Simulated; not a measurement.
Runs of the program on MoRu. The structure is hexagonal, space group P-6m2 (No. 187). Conventional cell: a = 2.777 Å, b = 2.777 Å, c = 4.464 Å, α = 90.00°, β = 90.00°, γ = 120.00°. Around Ru (site symmetry -6m2) lie 6 Mo at 2.75 Å and 6 Ru at 2.78 Å. Mo (site symmetry -6m2) is surrounded by 6 Ru at 2.75 Å and 6 Mo at 2.78 Å. The cell comes from a database or a generator and needn't be the stable form of this composition.

```tsv
task	level	spin	cell	k mesh	gap on the mesh (eV)	pressure (GPa)	relaxed volume (Å³/atom)
relaxation of cell and atoms	PBE0	off	relaxed	6 × 6 × 3	none	0.0	(b)
relaxation of cell and atoms	PBEsol0	off	relaxed	6 × 6 × 3	none	0.0	(a)
single point	PBE0	SOC, no magnetisation	as given	5 × 5 × 3	none	-14.5	-
single point	PBE0	off	as given	6 × 6 × 3	none	-14.2	-
single point	B3LYP	off	as given	6 × 6 × 3	none	-2.6	-
```

Alike in all rows: potentials or basis built-in PAW; cutoff (eV) 420; smearing fermi-dirac 0.05 eV; the mesh is coarse, so values aren't converged.

Q: Estimate the missing entries.

A: (a) 13.88; (b) 14.17.

Caveats: all runs use coarse meshes; the PAW data sets come from PBE, with cores solved anew for the run's functional, which leaves a small shift of forces and pressure; the thresholds are loose for stress (some runs); the plane-wave basis is chosen anew once the cell has moved, so the energies of steps on either side of that aren't comparable (some runs).

A k mesh can miss the band edges, and rows without SOC leave out spin-orbit coupling on Mo, Ru.

A gap of «none» marks a metal or a gap under the smearing width.

Time and hardware: 5 timed runs behind this (inputs of 2 atoms) took 19 s to 1.8 min of wall time each (median 47 s), on 2 threads of AMD EPYC 7R13 (Zen 3) or Intel Xeon at 2.7 GHz, plus one NVIDIA H100 GPU for 4 of the runs. For example: PBE0 single point, 19 s on 2 threads; PBE0 cell relaxation, 1.8 min on one NVIDIA H100 GPU, with 2 threads. Each time covers all that its run computed. The hosts were shared, so the times are rough. The program was a development build.
